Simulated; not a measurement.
# InP: stress in a strained cell

InP is deformed so: equal xx and yy strain of +2 %. What stress and forces result, by LAPW, PAW and all-electron datasets made for the crystal?

Computed with an electronic-structure code (DFT LDA, scalar-relativistic, unless a step's input says otherwise).

### Step 1. The starting structure

It takes space group Fm-3m (No. 225, cubic). Conventional cell: a = 5.710 Å, b = 5.710 Å, c = 5.710 Å, α = 90.00°, β = 90.00°, γ = 90.00°. In (site symmetry m-3m) is surrounded by 6 P at 2.85 Å. P (site symmetry m-3m) is surrounded by 6 In at 2.85 Å.

Coordinates:

```cif
data_structure
_symmetry_space_group_name_H-M 'Fm-3m'
_symmetry_Int_Tables_number 225
_cell_length_a 5.7100
_cell_length_b 5.7100
_cell_length_c 5.7100
_cell_angle_alpha 90.000
_cell_angle_beta 90.000
_cell_angle_gamma 90.000
_cell_volume 186.17
loop_
_atom_site_label
_atom_site_type_symbol
_atom_site_symmetry_multiplicity
_atom_site_Wyckoff_symbol
_atom_site_fract_x
_atom_site_fract_y
_atom_site_fract_z
_atom_site_occupancy
In1 In 4 a 0.00000 0.00000 0.00000 1
P1 P 4 b 0.50000 0.00000 0.00000 1
```

The file gives the conventional cell by its symmetry; the runs use the cell typed in the input.

Atoms are numbered in the order of the input: In1, P2.

### Step 2. The deformed structure

Space group Fm-3m before, I4/mmm after.

### Step 3. All-electron LAPW

Input file input.yaml:

```yaml
crystal:
  lattice:
    - [0.0, 2.9121, 2.855]
    - [2.9121, 0.0, 2.855]
    - [2.9121, 2.9121, 0.0]
  atoms:
    - { symbol: In, position: [0.0, 0.0, 0.0] }
    - { symbol: P, position: [0.5, 0.5, 0.5] }
kpoints:
  mp_grid: { grid: [11, 11, 11] }
  band_path:
    path:
      - [0.0, 0.0, 0.0]
      - [0.0, 0.5, 0.5]
      - [0.25, 0.75, 0.5]
      - [0.0, 0.5, 0.0]
      - [0.0, 0.0, 0.0]
      - [0.5, 0.5, 0.0]
      - [0.38005, 0.61995, 0.0]
      - [-0.38005, 0.38005, 0.0]
      - [0.0, 0.0, 0.0]
    npoints: 5
scf:
  occupations: { method: fermi_dirac, width: 0.05 }
hamiltonian:
  xc: lda
  pseudopotentials: { kind: all_electron, lapw: { basis_error: 0.001 } }
output:
  forces: true
  stress: true
  eigenvalues: true
```

Command:

```
$ dft run input.yaml --threads 1 --pin off --max-ram 3072MiB --backend cpu --events-out ev --progress --plain --runs-dir out
```

Standard output (excerpt; [...] marks lines left out):

```text
LAPW: plane waves up to 6.904 Å⁻¹, error target 1.0e-3 eV per atom; small_component_spin mean_spin; P in spheres of 1.238 Å, 13 of its electrons in bands, Dirac shells []; In in spheres of 1.617 Å, 21 of its electrons in bands, Dirac shells []
[...]
Pseudopotentials: kind: all_electron
Pseudopotential: In, LAPW, valence charge 21, Koelling and Harmon's equation, gaussian nucleus
Pseudopotential: P, LAPW, valence charge 13, Koelling and Harmon's equation, gaussian nucleus
Functional definition: SPW92
[...]
Crystal: 2 atoms, lattice volume = 48.423 Å³
Basis set: ecut = 181.6273584281148 eV, 275 PW (Γ), FFT grids on a1, a2, −a2+a3, exchange–correlation at level 2
Bands: 21, of which v1, the nominal top of the filled ones, is band 17 counted from 1 (16 counted from 0)
Symmetry: 16 space group operations
Space group: I4/mmm (ITA 139), of the structure as read, at distance tolerance 3.6e-5 Å
k-points: 126 of 1331
[...]
SCF iter   1: F=—  HF=-169184.768190 eV  |F-HF|=—  |Δ(HF+E_count)|=         —  Δρ=2.42e-2  dr2=5.98e-1  ethr=1.76e-3  ⟨swp⟩=2.0  Hψ=17534  notcnv=0
[...]
SCF iter   9: F=-169184.511603 eV  HF=-169184.511603 eV  |F-HF|=2.10e-9  |Δ(HF+E_count)|=   2.17e-8  Δρ=6.76e-6  dr2=3.48e-8  ethr=8.87e-10  ⟨swp⟩=2.0  Hψ=7855  notcnv=0
[...]
NSCF: frozen V_eff on 41 k-points
SCF converged after 9 iterations
Free energy (F): -169184.511603 eV
[...]
E sigma→0 (E₀):  -169184.507132 eV
Entropy (-TS):   -0.008943 eV (-4.471 meV/atom)
Fermi energy:    9.307287 eV
[...]
--- Forces (eV/Å), atoms counted from 1 ---
  atom   1  In    -0.00000000    -0.00000000    -0.00000000
  atom   2  P      0.00000000    -0.00000000     0.00000000
[...]
--- Stress (GPa, compression-positive) ---
      -11.216125       0.000000       0.000000
        0.000000     -11.216125       0.000000
        0.000000       0.000000     -10.227288
  P = ⅓ Tr σ = -10.8865 GPa (-108.865 kbar)
--- Band table (eV; the first three rows and the last of 126) ---
  k-point 0: bands = ["-157.6650", "-109.0263", "-109.0237", "-109.0237", "-105.2914", "-63.8861", "-63.8861", "-63.8815", "-4.6588", "-4.6553", "-4.6413", "-4.6413", "-4.6347", "-1.7892", "8.7074", "9.0224", "9.1999", "9.1999", "16.3524", "16.3524", "16.4863"]
[...]
```

It took 11 s on 1 thread of Intel Xeon 6975P-C (Granite Rapids), shared host; peak memory 0.42 GiB.

This run gives: pressure -10.89 GPa; no gap.

### Step 4. PAW on the default files

Input file input.yaml:

```yaml
crystal:
  lattice:
    - [0.0, 2.9121, 2.855]
    - [2.9121, 0.0, 2.855]
    - [2.9121, 2.9121, 0.0]
  atoms:
    - { symbol: In, position: [0.0, 0.0, 0.0] }
    - { symbol: P, position: [0.5, 0.5, 0.5] }
kpoints:
  mp_grid: { grid: [11, 11, 11] }
scf:
  occupations: { method: fermi_dirac, width: 0.05 }
hamiltonian:
  xc: lda
  pseudopotentials: { kind: paw }
output:
  forces: true
  stress: true
  eigenvalues: true
  efg: { contact_densities: true }
```

Command:

```
$ dft run input.yaml --threads 1 --pin off --max-ram 3072MiB --backend cpu --events-out ev --progress --plain --runs-dir out
```

Standard output (excerpt; [...] marks lines left out):

```text
In: output.efg is read without spin–orbit coupling, which moves field gradients at and beside such atoms by some per cent and up to a factor of two; PAW files take it under magnetization.noncollinear and magnetization.spin_orbit
[...]
Pseudopotentials: kind: paw
Pseudopotential: In, paw, valence charge 13, recommended cutoff 420 eV (normal)
Pseudopotential: P, paw, valence charge 5, recommended cutoff 420 eV (normal)
[... 1 set-up line as earlier in the session ...]
[...]
Crystal: 2 atoms, lattice volume = 48.423 Å³
Basis set: ecut = 420 eV, 941 PW (Γ)
Bands: 13, of which v1, the nominal top of the filled ones, is band 9 counted from 1 (8 counted from 0)
[... 2 set-up lines as earlier in the session ...]
k-points: 126 of 1331
[...]
Fermi energy:    7.117766 eV
[...]
--- Forces (eV/Å), atoms counted from 1 ---
  atom   1  In     0.00000000     0.00000000     0.00000000
  atom   2  P      0.00000000     0.00000000    -0.00000000
[...]
--- Stress (GPa, compression-positive) ---
      -11.234072       0.000000       0.000000
        0.000000     -11.234072      -0.000000
        0.000000       0.000000     -10.248236
  P = ⅓ Tr σ = -10.9055 GPa (-109.055 kbar)
--- PAW observables at the nuclei: V_zz in 10²¹ V/m², potentials from the cell's mean, atoms counted from 1 ---
  atom   1  In V_zz =    -1.694661   η = 0.0000   by run symmetry: allowed
            electrostatic potential = -7936.496928 V   contact ρ = 1128486.171371 e/Å³
  atom   2  P  V_zz =    +0.179809   η = 0.0000   by run symmetry: allowed
            electrostatic potential = -1495.360584 V   contact ρ = 15887.943270 e/Å³
--- Band table (eV; the first three rows and the last of 126) ---
  k-point 0: bands = ["-6.8559", "-6.8528", "-6.8390", "-6.8390", "-6.8327", "-3.9780", "6.5183", "6.8334", "7.0110", "7.0110", "14.1625", "14.1625", "14.2965"]
[...]
```

Run time: 3 s. Hardware: 1 thread of Intel Xeon 6975P-C (Granite Rapids), shared host; peak memory 0.43 GiB.

Result: pressure -10.91 GPa; no gap; Vzz In1 -1.69 (η = 0.00), P2 0.18 (η = 0.00) (10²¹ V/m²).

### Step 5. Datasets made for this crystal

input.yaml, as its differences from that of step 4:

```diff
@@ -14,3 +14,3 @@
   xc: lda
-  pseudopotentials: { kind: paw }
+  pseudopotentials: { kind: all_electron, datasets: crystal }
 output:
```

Command:

```
$ dft run input.yaml --threads 1 --pin off --max-ram 3072MiB --backend cpu --events-out ev --progress --plain --runs-dir out
```

Standard output (excerpt; [...] marks lines left out):

```text
[...]
In: output.efg is read without spin–orbit coupling, which moves field gradients at and beside such atoms by some per cent and up to a factor of two; PAW files take it under magnetization.noncollinear and magnetization.spin_orbit
[...]
[... 1 set-up line as earlier in the session ...]
Pseudopotential: In, paw, valence charge 13, recommended cutoff 240 eV (normal), Koelling and Harmon's equation, gaussian nucleus
Pseudopotential: P, paw, valence charge 5, recommended cutoff 240 eV (normal), Koelling and Harmon's equation, gaussian nucleus
[... 1 set-up line as earlier in the session ...]
[...]
Crystal: 2 atoms, lattice volume = 48.423 Å³
Basis set: ecut = 240 eV, 411 PW (Γ)
Bands: 13, of which v1, the nominal top of the filled ones, is band 9 counted from 1 (8 counted from 0)
[... 2 set-up lines as earlier in the session ...]
[...]
--- Forces (eV/Å), atoms counted from 1 ---
  atom   1  In     0.00000000     0.00000000    -0.00000000
  atom   2  P      0.00000000     0.00000000     0.00000000
[...]
--- Stress (GPa, compression-positive) ---
      -11.217535       0.000000       0.000000
        0.000000     -11.217535       0.000000
        0.000000       0.000000     -10.228540
  P = ⅓ Tr σ = -10.8879 GPa (-108.879 kbar)
--- PAW observables at the nuclei: V_zz in 10²¹ V/m², potentials from the cell's mean, atoms counted from 1 ---
  atom   1  In V_zz =    -1.672324   η = 0.0000   by run symmetry: allowed
            electrostatic potential = -7932.514574 V   contact ρ = 1128400.674108 e/Å³
  atom   2  P  V_zz =    +0.178969   η = 0.0000   by run symmetry: allowed
            electrostatic potential = -1492.231644 V   contact ρ = 15900.669776 e/Å³
--- Band table (eV; the first three rows and the last of 126) ---
  k-point 0: bands = ["-4.6588", "-4.6551", "-4.6411", "-4.6411", "-4.6343", "-1.7893", "8.7074", "9.0223", "9.1998", "9.1998", "16.3522"]
[...]
```

Wall time 5.6 s (1 thread of Intel Xeon 6975P-C (Granite Rapids), shared host); peak memory 0.5 GiB.

Result: pressure -10.89 GPa; no gap; Vzz In1 -1.67 (η = 0.00), P2 0.18 (η = 0.00) (10²¹ V/m²).

### Step 6. Stress and forces compared

Stress (GPa, compression positive):

| method | xx | yy | zz | yz | xz | xy |
| --- | --- | --- | --- | --- | --- | --- |
| LAPW | -11.22 | -11.22 | -10.23 | 0.00 | 0.00 | 0.00 |
| PAW | -11.23 | -11.23 | -10.25 | 0.00 | 0.00 | 0.00 |
| crystal datasets | -11.22 | -11.22 | -10.23 | 0.00 | 0.00 | 0.00 |

| method | pressure (GPa) | Vzz In1 (10²¹ V/m²) | Vzz P2 (10²¹ V/m²) | SCF cycles, all passes |
| --- | --- | --- | --- | --- |
| LAPW | -10.89 | – | – | 9 |
| PAW | -10.91 | -1.69 | 0.18 | 6 |
| crystal datasets | -10.89 | -1.67 | 0.18 | 8 |

### Step 7. Results

| quantity | value |
| --- | --- |
| pressure | LAPW -10.89, PAW -10.91, crystal datasets -10.89 GPa |
| largest shear or deviatoric stress (LAPW) | 0.66 GPa |

In words: The largest part of the stress beyond the pressure is 0.66 GPa in size, in the zz component; the atoms are carried along and not relaxed. No run of the undeformed cell stands beside it, so the pressure holds what the given cell had before the change. PAW: stress within 0.02 GPa of LAPW. Crystal datasets: stress within 0.01 GPa of LAPW.
